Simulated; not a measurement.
# Pt: two normal modes frozen in, part 2 of 3

Aim: map the energy of Pt (P6_3/mmc, No. 194; 4 atoms in the cell) over two coordinates, and find its wells, ridges and stiffness.

DFT PBE, scalar-relativistic, plane waves, PAW. Earlier steps stand in the parts before.

### Step 4. Changing settings: dispersion d3bjatm, scf.algorithm density_mixing, chi_scale 0.0, ecutwfc left out

Contents of input.yaml:

```yaml
crystal:
  lattice:
    - [2.7585277425, 0.0, 0.0]
    - [-1.3792638713, 2.3889551021, 0.0]
    - [0.0, 0.0, 4.7806677526]
  atoms:
    - { symbol: Pt, position: [0.6666666667, 0.3333333333, 0.75] }
    - { symbol: Pt, position: [0.3333333333, 0.6666666667, 0.25] }
kpoints:
  mp_grid: { grid: [18, 18, 10] }
hamiltonian:
  xc: pbe
  pseudopotentials: { kind: paw, paw: { folder: soft_1 } }
  dispersion: d3bjatm
scf:
  occupations: { method: gaussian, width: 0.1 }
  algorithm: density_mixing
  initial_density: { chi_scale: 0.0 }
output:
  forces: true
  eigenvalues: true
  stress: true
```

Run with:

```
$ dft run input.yaml --threads 4 --pin off --max-ram 8192MiB --backend cpu --events-out ev --progress --plain --runs-dir out
```

Output (excerpt; [...] marks lines left out):

```text
Warning: RAYON_NUM_THREADS=4 ignored (pool sized by the plan → 4); use --threads N
[...]
Pseudopotentials: kind: paw
Pseudopotential: Pt, paw, valence charge 18, recommended cutoff 420 eV (normal), <dir>
Functional definition: PBE
[...]
Crystal: 2 atoms, lattice volume = 31.505 Å³
Basis set: ecut = 420 eV, 597 PW (Γ), exchange–correlation on 40×40×64 points (8 copies of the dense FFT grid, shifted against one another)
[...]
Entropy (-TS):   -0.019166 eV (-9.583 meV/atom)
Fermi energy:    22.046905 eV
[...]
--- Forces (eV/Å), atoms counted from 1 ---
  atom   1  Pt    -0.00000000    -0.00000000     0.00000000
  atom   2  Pt     0.00000000     0.00000000    -0.00000000
[...]
--- Stress (GPa, compression-positive) ---
       -5.790362       0.000000       0.000000
        0.000000      -5.790362       0.000000
        0.000000       0.000000      -5.739566
  P = ⅓ Tr σ = -5.7734 GPa (-57.734 kbar)
--- Band table (eV; the first three rows and the last of 222) ---
[... band rows left out ...]
[...]
```

It took 3.1 s on 4 threads of Arm Neoverse N1, shared host; peak memory 0.37 GiB.

```tsv
run	ending	energy change	pressure (GPa)	gap (eV)	force (eV/Å)	cycles	time
step 3	converged	0	0.0	0.00	0.00	-	17 s
variant	converged	-644.1 meV/atom (offset of the dispersion model)	-5.8	0.00	0.00	7	3.1 s
```

Changing the dispersion term, solver and start moves the energy by -644.1 meV/atom, and the pressure goes from 0.0 to -5.8 GPa. The dispersion term adds attraction between atoms and pulls the pressure down.

### Step 5. Reference cell: the relaxed cell repeated 2 times

Contents of input.yaml:

```yaml
crystal:
  lattice:
    - [2.7585277425, 0.0, 0.0]
    - [-1.3792638713, 2.3889551021, 0.0]
    - [0.0, 0.0, 9.5613355052]
  atoms:
    - { symbol: Pt, position: [0.6666666667, 0.3333333333, 0.375] }
    - { symbol: Pt, position: [0.6666666667, 0.3333333333, 0.875] }
    - { symbol: Pt, position: [0.3333333333, 0.6666666667, 0.125] }
    - { symbol: Pt, position: [0.3333333333, 0.6666666667, 0.625] }
basis:
  ecutwfc: 420
kpoints:
  mp_grid: { grid: [18, 18, 6] }
hamiltonian:
  xc: pbe
  pseudopotentials: { kind: paw, paw: { folder: soft_1 } }
scf:
  occupations: { method: gaussian, width: 0.15 }
output:
  forces: true
  stress: true
  eigenvalues: true
```

Run with:

```
$ dft run input.yaml --threads 4 --pin off --max-ram 8192MiB --backend cpu --events-out ev --progress --plain --runs-dir out
```

Output (excerpt; [...] marks lines left out):

```text
[...]
SCF converged after 7 iterations
Free energy (F): -50098.643086 eV
[...]
E sigma→0 (E₀):  -50098.601707 eV
Entropy (-TS):   -0.082757 eV (-20.689 meV/atom)
Fermi energy:    22.052005 eV
[...]
--- Forces (eV/Å), atoms counted from 1 ---
  atom   1  Pt    -0.00000000    -0.00000000     0.00000000
  atom   2  Pt    -0.00000000    -0.00000000     0.00000000
  atom   3  Pt     0.00000000     0.00000000    -0.00000000
  atom   4  Pt     0.00000000     0.00000000    -0.00000000
[...]
--- Stress (GPa, compression-positive) ---
        0.256919       0.000000       0.000000
        0.000000       0.256919       0.000000
        0.000000       0.000000      -0.202987
  P = ⅓ Tr σ = 0.1036 GPa (1.036 kbar)
--- Band table (eV; the first three rows and the last of 148) ---
[...]
```

Run time: 8.6 s. Hardware: 4 threads of Arm Neoverse N1, shared host; peak memory 0.54 GiB.

### Step 6. Zone-centre phonons by finite displacements

input.yaml, as its differences from that of step 5:

```diff
@@ -20,4 +20,8 @@
 output:
-  forces: true
-  stress: true
   eigenvalues: true
+phonons:
+  method: fd
+  supercell: [1, 1, 1]
+  amplitude: 0.02
+  eigenvectors: true
+  dielectric: false
```

Run with:

```
$ dft run input.yaml --threads 4 --pin off --max-ram 8192MiB --backend cpu --events-out ev --progress --plain --runs-dir out
```

Output (excerpt; [...] marks lines left out):

```text
Warning: RAYON_NUM_THREADS=4 ignored (pool sized by the plan → 4); use --threads N
[...]
Pseudopotentials: kind: paw
Pseudopotential: Pt, paw, valence charge 18, recommended cutoff 420 eV (normal), <dir>
Functional definition: PBE
[...]
Crystal: 4 atoms, lattice volume = 63.009 Å³
Basis set: ecut = 420 eV, 1201 PW (Γ), exchange–correlation on 40×40×128 points (8 copies of the dense FFT grid, shifted against one another)
[...]
  ASR residual: 3.092e-5 → 0.000e0 eV/Å²; symmetrization residual: 7.105e-15 eV/Å²
  largest component of a force at the reference: 1.4e-16 eV/Å
  ASR residual per site (eV/Å²): 3.09e-5 3.09e-5 3.09e-5 3.09e-5
  Γ frequencies (cm⁻¹): -22.06 -22.06 -11.47 -11.47 -11.47 -11.47 0.00 0.00 0.00 119.53 119.53 167.00
  density of states and harmonic sums: on the 26×26×7 q-mesh, interpolated from the force constants of a 1×1×1 supercell (no non-analytic term)
  largest difference from the sums on the solved wave vectors: F 2.03e-1 eV, S 2.89e-4 and C_V 8.62e-5 eV/K
[...]
```

It took 76 s on 4 threads of Arm Neoverse N1, shared host; peak memory 1.5 GiB.

Wavenumbers in cm⁻¹, from the file of eigenvectors (i: imaginary; no LO–TO term): 1: 22i, 2: 22i, 3: 11i, 4: 11i, 5: 11i, 6: 11i, 7: 0, 8: 0, 9: 0, 10: 120, 11: 120, 12: 167. The cell doubles the primitive one, so its zone centre also holds the primitive cell's point q = (0, 0, 1/2). Three modes near zero are the rigid translations.

### Step 7. A probe of the mode's reach: mode 1 frozen in at +0.160 Å (largest displacement)

Contents of input.yaml:

```yaml
crystal:
  lattice:
    - [2.7585277425, 0.0, 0.0]
    - [-1.3792638713, 2.3889551021, 0.0]
    - [0.0, 0.0, 9.5613355052]
  atoms:
    - { symbol: Pt, position: [0.7246686209, 0.3333333333, 0.375] }
    - { symbol: Pt, position: [0.7246686209, 0.3333333333, 0.875] }
    - { symbol: Pt, position: [0.2753313791, 0.6666666667, 0.125] }
    - { symbol: Pt, position: [0.2753313791, 0.6666666667, 0.625] }
basis:
  ecutwfc: 420
kpoints:
  mp_grid: { grid: [18, 18, 6] }
hamiltonian:
  xc: pbe
  pseudopotentials: { kind: paw, paw: { folder: soft_1 } }
scf:
  occupations: { method: gaussian, width: 0.15 }
output:
  forces: true
  stress: true
  eigenvalues: true
```

Run with:

```
$ dft run input.yaml --threads 4 --pin off --max-ram 8192MiB --backend cpu --events-out ev --progress --plain --runs-dir out
```

Output (excerpt; [...] marks lines left out):

```text
Warning: RAYON_NUM_THREADS=4 ignored (pool sized by the plan → 4); use --threads N
[...]
Pseudopotentials: kind: paw
Pseudopotential: Pt, paw, valence charge 18, recommended cutoff 420 eV (normal), <dir>
Functional definition: PBE
[...]
Crystal: 4 atoms, lattice volume = 63.009 Å³
Basis set: ecut = 420 eV, 1201 PW (Γ), exchange–correlation on 40×40×128 points (8 copies of the dense FFT grid, shifted against one another)
[...]
--- Forces (eV/Å), atoms counted from 1 ---
  atom   1  Pt    -0.03442320    -0.23173793     0.00000000
  atom   2  Pt    -0.03442320    -0.23173793     0.00000000
  atom   3  Pt     0.03442320     0.23173793    -0.00000000
  atom   4  Pt     0.03442320     0.23173793    -0.00000000
[...]
--- Stress (GPa, compression-positive) ---
        1.041258       0.677213       0.000000
        0.677212      -0.597233      -0.000000
        0.000000      -0.000000       2.442851
  P = ⅓ Tr σ = 0.9623 GPa (9.623 kbar)
--- Band table (eV; the first three rows and the last of 656) ---
[...]
```

It took 35 s on 4 threads of Arm Neoverse N1, shared host; peak memory 1.3 GiB.

### Step 8. Plan of the scan

The energy is mapped over two normal modes frozen in (zone-centre modes of the cell shown, which folds in the wave vector (0, 0, 1/2) of the primitive cell).

The axes are (1) amplitude of mode 1 (22i cm⁻¹), largest displacement: 7 values from −0.187 Å; (2) amplitude of mode 2 (22i cm⁻¹), largest displacement: 7 values from −0.187 Å.

Nothing else is relaxed (the cell and all other modes fixed). Energies count from the relaxed high-symmetry cell. Points are written as (first, second).

The patterns, per unit of each coordinate (Å):

```tsv
atom	x1	y1	z1	x2	y2	z2
Pt1	1.000	0.000	0.000	0.000	1.000	0.000
Pt2	1.000	0.000	0.000	0.000	1.000	0.000
Pt3	-1.000	0.000	0.000	0.000	-1.000	0.000
Pt4	-1.000	0.000	0.000	0.000	-1.000	0.000
```

Below, 6 of the grid's runs; all are launched alike.

### Step 9. Point (0.000 Å, −0.187 Å)

Contents of input.yaml:

```yaml
crystal:
  lattice:
    - [2.7585277425, 0.0, 0.0]
    - [-1.3792638713, 2.3889551021, 0.0]
    - [0.0, 0.0, 9.5613355052]
  atoms:
    - { symbol: Pt, position: [0.6275282166, 0.2550564332, 0.375] }
    - { symbol: Pt, position: [0.6275282166, 0.2550564332, 0.875] }
    - { symbol: Pt, position: [0.3724717834, 0.7449435668, 0.125] }
    - { symbol: Pt, position: [0.3724717834, 0.7449435668, 0.625] }
basis:
  ecutwfc: 420
kpoints:
  mp_grid: { grid: [18, 18, 6] }
hamiltonian:
  xc: pbe
  pseudopotentials: { kind: paw, paw: { folder: soft_1 } }
scf:
  occupations: { method: gaussian, width: 0.15 }
output:
  forces: true
  stress: true
  eigenvalues: true
```

Run with:

```
$ dft run input.yaml --threads 4 --pin off --max-ram 8192MiB --backend cpu --events-out ev --progress --plain --runs-dir out
```

Output (excerpt; [...] marks lines left out):

```text
Warning: RAYON_NUM_THREADS=4 ignored (pool sized by the plan → 4); use --threads N
[...]
Pseudopotentials: kind: paw
Pseudopotential: Pt, paw, valence charge 18, recommended cutoff 420 eV (normal), <dir>
Functional definition: PBE
[...]
Crystal: 4 atoms, lattice volume = 63.009 Å³
Basis set: ecut = 420 eV, 1201 PW (Γ), exchange–correlation on 40×40×128 points (8 copies of the dense FFT grid, shifted against one another)
[...]
--- Forces (eV/Å), atoms counted from 1 ---
  atom   1  Pt    -0.00000000     0.29222329     0.00000000
  atom   2  Pt    -0.00000000     0.29222329     0.00000000
  atom   3  Pt     0.00000000    -0.29222329     0.00000000
  atom   4  Pt     0.00000000    -0.29222329     0.00000000
[...]
--- Stress (GPa, compression-positive) ---
       -1.474216      -0.000000       0.000000
       -0.000000       1.972784       0.000000
        0.000000       0.000000       5.633663
  P = ⅓ Tr σ = 2.0441 GPa (20.441 kbar)
--- Band table (eV; the first three rows and the last of 364) ---
[...]
```

Run time: 19 s. Hardware: 4 threads of Arm Neoverse N1, shared host; peak memory 0.85 GiB.

On the map this point reads 72 meV.

### Step 10. Grid point (0.000 Å, 0.187 Å)

Contents of input.yaml:

```yaml
crystal:
  lattice:
    - [2.7585277425, 0.0, 0.0]
    - [-1.3792638713, 2.3889551021, 0.0]
    - [0.0, 0.0, 9.5613355052]
  atoms:
    - { symbol: Pt, position: [0.7058051167, 0.4116102335, 0.375] }
    - { symbol: Pt, position: [0.7058051167, 0.4116102335, 0.875] }
    - { symbol: Pt, position: [0.2941948833, 0.5883897665, 0.125] }
    - { symbol: Pt, position: [0.2941948833, 0.5883897665, 0.625] }
basis:
  ecutwfc: 420
kpoints:
  mp_grid: { grid: [18, 18, 6] }
hamiltonian:
  xc: pbe
  pseudopotentials: { kind: paw, paw: { folder: soft_1 } }
scf:
  occupations: { method: gaussian, width: 0.15 }
output:
  forces: true
  stress: true
  eigenvalues: true
  write_density: true
  write_potential: true
  elf: true
  volumetric_format: npy
```

Run with:

```
$ dft run input.yaml --threads 4 --pin off --max-ram 8192MiB --backend cpu --events-out ev --progress --plain --runs-dir out
```

Output (excerpt; [...] marks lines left out):

```text
[...]
SCF converged after 7 iterations
Free energy (F): -50098.716927 eV
[...]
E sigma→0 (E₀):  -50098.683928 eV
Entropy (-TS):   -0.065999 eV (-16.500 meV/atom)
Fermi energy:    22.060512 eV
[...]
--- Forces (eV/Å), atoms counted from 1 ---
  atom   1  Pt    -0.00000000     0.18656738     0.00000000
  atom   2  Pt    -0.00000000     0.18656738     0.00000000
  atom   3  Pt     0.00000000    -0.18656738     0.00000000
  atom   4  Pt     0.00000000    -0.18656738     0.00000000
[...]
--- Stress (GPa, compression-positive) ---
       -0.090823      -0.000000       0.000000
       -0.000000       0.869984       0.000000
        0.000000       0.000000       0.828550
  P = ⅓ Tr σ = 0.5359 GPa (5.359 kbar)
--- Band table (eV; the first three rows and the last of 364) ---
[...]
```

Wall time 27 s (4 threads of Arm Neoverse N1, shared host); peak memory 0.86 GiB.

Density in a lattice plane of the grid's cell (edges 2.76 and 9.56 Å, at 0.412 of the third edge), which holds Pt.

Ten even steps from '0' (0.27 e/Å³) to '9' (9.95 e/Å³):
```
000122
100497
100497
000122
000000
011000
265000
265000
011000
000000
000122
100497
100497
000122
000000
011000
265000
265000
011000
000000
```
Columns run along the first of these edges and rows up along the second, over one cell in 6 and 20 even steps from the bottom left corner. Atoms in the plane (fractional): Pt at (0.71, 0.38), Pt at (0.71, 0.87).

ELF in the same plane.

Ten even steps from ' ' (0.23) to '@' (0.58):
```
..    ==**++
++..::@@@@@@
++..::@@@@@@
..    ==**++
..    ..    
--**++..    
##@@@@--    
##@@@@--    
--**++..    
..    ..    
..    ==**++
++..::@@@@@@
++..::@@@@@@
..    ==**++
..    ..    
--**++..    
##@@@@--    
##@@@@--    
--**++..    
..    ..    
```
Columns run along the first of these edges and rows up along the second, over one cell in 6 and 20 even steps from the bottom left corner. Atoms in the plane (fractional): Pt at (0.71, 0.38), Pt at (0.71, 0.87).

Both are smooth fields of the valence electrons: close to the nuclei they are not physical.

Energy on the map's scale: −74 meV.

### Step 11. Point (0.000 Å, −0.062 Å)

Contents of input.yaml:

```yaml
crystal:
  lattice:
    - [2.7585277425, 0.0, 0.0]
    - [-1.3792638713, 2.3889551021, 0.0]
    - [0.0, 0.0, 9.5613355052]
  atoms:
    - { symbol: Pt, position: [0.6536274932, 0.3072549864, 0.375] }
    - { symbol: Pt, position: [0.6536274932, 0.3072549864, 0.875] }
    - { symbol: Pt, position: [0.3463725068, 0.6927450136, 0.125] }
    - { symbol: Pt, position: [0.3463725068, 0.6927450136, 0.625] }
basis:
  ecutwfc: 420
kpoints:
  mp_grid: { grid: [18, 18, 6] }
hamiltonian:
  xc: pbe
  pseudopotentials: { kind: paw, paw: { folder: soft_1 } }
scf:
  occupations: { method: gaussian, width: 0.15 }
output:
  forces: true
  stress: true
  eigenvalues: true
```

Run with:

```
$ dft run input.yaml --threads 4 --pin off --max-ram 8192MiB --backend cpu --events-out ev --progress --plain --runs-dir out
```

Output (excerpt; [...] marks lines left out):

```text
[...]
SCF converged after 7 iterations
Free energy (F): -50098.642036 eV
[...]
E sigma→0 (E₀):  -50098.602801 eV
Entropy (-TS):   -0.078469 eV (-19.617 meV/atom)
Fermi energy:    22.053729 eV
[...]
--- Forces (eV/Å), atoms counted from 1 ---
  atom   1  Pt    -0.00000000     0.02445906     0.00000000
  atom   2  Pt    -0.00000000     0.02445906     0.00000000
  atom   3  Pt     0.00000000    -0.02445906     0.00000000
  atom   4  Pt     0.00000000    -0.02445906     0.00000000
[...]
--- Stress (GPa, compression-positive) ---
       -0.336512      -0.000000       0.000000
       -0.000000       0.808838       0.000000
        0.000000       0.000000       0.328032
  P = ⅓ Tr σ = 0.2668 GPa (2.668 kbar)
--- Band table (eV; the first three rows and the last of 364) ---
[...]
```

Wall time 19 s (4 threads of Arm Neoverse N1, shared host); peak memory 0.86 GiB.

That is 1.0 meV from the zero.

### Step 12. The run at (0.000 Å, 0.062 Å)

Contents of input.yaml:

```yaml
crystal:
  lattice:
    - [2.7585277425, 0.0, 0.0]
    - [-1.3792638713, 2.3889551021, 0.0]
    - [0.0, 0.0, 9.5613355052]
  atoms:
    - { symbol: Pt, position: [0.6797058401, 0.3594116803, 0.375] }
    - { symbol: Pt, position: [0.6797058401, 0.3594116803, 0.875] }
    - { symbol: Pt, position: [0.3202941599, 0.6405883197, 0.125] }
    - { symbol: Pt, position: [0.3202941599, 0.6405883197, 0.625] }
basis:
  ecutwfc: 420
kpoints:
  mp_grid: { grid: [18, 18, 6] }
hamiltonian:
  xc: pbe
  pseudopotentials: { kind: paw, paw: { folder: soft_1 } }
scf:
  occupations: { method: gaussian, width: 0.15 }
output:
  forces: true
  stress: true
  eigenvalues: true
```

Run with:

```
$ dft run input.yaml --threads 4 --pin off --max-ram 8192MiB --backend cpu --events-out ev --progress --plain --runs-dir out
```

Output (excerpt; [...] marks lines left out):

```text
[...]
SCF converged after 7 iterations
Free energy (F): -50098.649414 eV
[...]
E sigma→0 (E₀):  -50098.610222 eV
Entropy (-TS):   -0.078384 eV (-19.596 meV/atom)
Fermi energy:    22.054311 eV
[...]
--- Forces (eV/Å), atoms counted from 1 ---
  atom   1  Pt    -0.00000000     0.06243115     0.00000000
  atom   2  Pt    -0.00000000     0.06243115     0.00000000
  atom   3  Pt     0.00000000    -0.06243115     0.00000000
  atom   4  Pt     0.00000000    -0.06243115     0.00000000
[...]
--- Stress (GPa, compression-positive) ---
        0.353690       0.000000       0.000000
        0.000000       0.143405       0.000000
        0.000000       0.000000       0.080624
  P = ⅓ Tr σ = 0.1926 GPa (1.926 kbar)
--- Band table (eV; the first three rows and the last of 364) ---
[...]
```

Wall time 19 s (4 threads of Arm Neoverse N1, shared host); peak memory 0.86 GiB.

Energy on the map's scale: −6 meV.

### Step 13. The run at (0.000 Å, 0.125 Å)

Contents of input.yaml:

```yaml
crystal:
  lattice:
    - [2.7585277425, 0.0, 0.0]
    - [-1.3792638713, 2.3889551021, 0.0]
    - [0.0, 0.0, 9.5613355052]
  atoms:
    - { symbol: Pt, position: [0.6927659433, 0.3855318865, 0.375] }
    - { symbol: Pt, position: [0.6927659433, 0.3855318865, 0.875] }
    - { symbol: Pt, position: [0.3072340567, 0.6144681135, 0.125] }
    - { symbol: Pt, position: [0.3072340567, 0.6144681135, 0.625] }
basis:
  ecutwfc: 420
kpoints:
  mp_grid: { grid: [18, 18, 6] }
hamiltonian:
  xc: pbe
  pseudopotentials: { kind: paw, paw: { folder: soft_1 } }
scf:
  occupations: { method: gaussian, width: 0.15 }
output:
  forces: true
  stress: true
  eigenvalues: true
```

Run with:

```
$ dft run input.yaml --threads 4 --pin off --max-ram 8192MiB --backend cpu --events-out ev --progress --plain --runs-dir out
```

Output (excerpt; [...] marks lines left out):

```text
Warning: RAYON_NUM_THREADS=4 ignored (pool sized by the plan → 4); use --threads N
[...]
Pseudopotentials: kind: paw
Pseudopotential: Pt, paw, valence charge 18, recommended cutoff 420 eV (normal), <dir>
Functional definition: PBE
[...]
Crystal: 4 atoms, lattice volume = 63.009 Å³
Basis set: ecut = 420 eV, 1201 PW (Γ), exchange–correlation on 40×40×128 points (8 copies of the dense FFT grid, shifted against one another)
[...]
--- Forces (eV/Å), atoms counted from 1 ---
  atom   1  Pt    -0.00000000     0.14053090    -0.00000000
  atom   2  Pt    -0.00000000     0.14053090    -0.00000000
  atom   3  Pt     0.00000000    -0.14053090    -0.00000000
  atom   4  Pt     0.00000000    -0.14053090    -0.00000000
[...]
--- Stress (GPa, compression-positive) ---
        0.191892      -0.000000       0.000000
       -0.000000       0.396382       0.000000
        0.000000       0.000000       0.485271
  P = ⅓ Tr σ = 0.3578 GPa (3.578 kbar)
--- Band table (eV; the first three rows and the last of 364) ---
[...]
```

Wall time 20 s (4 threads of Arm Neoverse N1, shared host); peak memory 0.85 GiB.

Energy on the map's scale: −32 meV.

(Part 2 of 3 ends here.)
